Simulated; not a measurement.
# Bi⁴⁺ in [Xe] 4f14 5d10 6s1: an all-electron calculation

Wanted: eigenvalues, radial structure and energy terms of the bismuth ion Bi4+.

Program: a radial shooting solver on a logarithmic mesh, Libxc functionals. Level of theory: Dirac Kohn-Sham, RPBE, spin-unpolarised, spherical densities, point nucleus. These are calculated values, not measurements, unless marked.

## (1) The system

```
element       : bismuth (Z = 83)
charge        : +4
electrons     : 79
configuration : [Xe] 4f14 5d10 6s1
```

The outer shells:

Bi⁴⁺
```
[Xe] core
4f [↑↓][↑↓][↑↓][↑↓][↑↓][↑↓][↑↓]
5d [↑↓][↑↓][↑↓][↑↓][↑↓]
6s [↑ ]
```

## (2) The calculation

The run's settings:

```text
Z 83
configuration [Xe] 4f14 5d10 6s1
relativity Dirac
functional rpbe,pbe
spin unpolarised
j_filling energy
nucleus point
c 137.035999084
```

Launch:

```bash
$ python run_ks.py task.json out
```

The same process makes all the runs of this session.

**Question.** What will this run give?

As calculated:

```
                        quantity                   value
                    total energy     -21578.6699 hartree
exchange-correlation share of it                  1.84 %
                            −T/E                  1.1699
          highest occupied level       6s1/2, -50.691 eV
    most extended occupied level  6s1/2, <r> = 1.96 bohr
 radius at density 0.001 e/bohr³               3.21 bohr
    maxima of the radial density                       4
         ionisation energy, NIST         54.86 (exp.) eV
```

What this shows: The radial density shows 4 maxima for 6 occupied principal shells; where shells overlap, one shows as a shoulder or not at all. Relativity lifts −T/E to 1.170. Minus the highest eigenvalue, 50.691 eV, is 92 % of the tabulated ionisation energy (54.86 eV). Spin polarisation and multiplet splitting are left out.

**Sources of the measured values.**

From NIST: ionisation energy of Bi⁴⁺ 54.856 ± 0.025 eV.

The run behind this took 0.23 s (wall time) on one thread of Arm Neoverse N1. The host was shared with other jobs, which can slow a run.
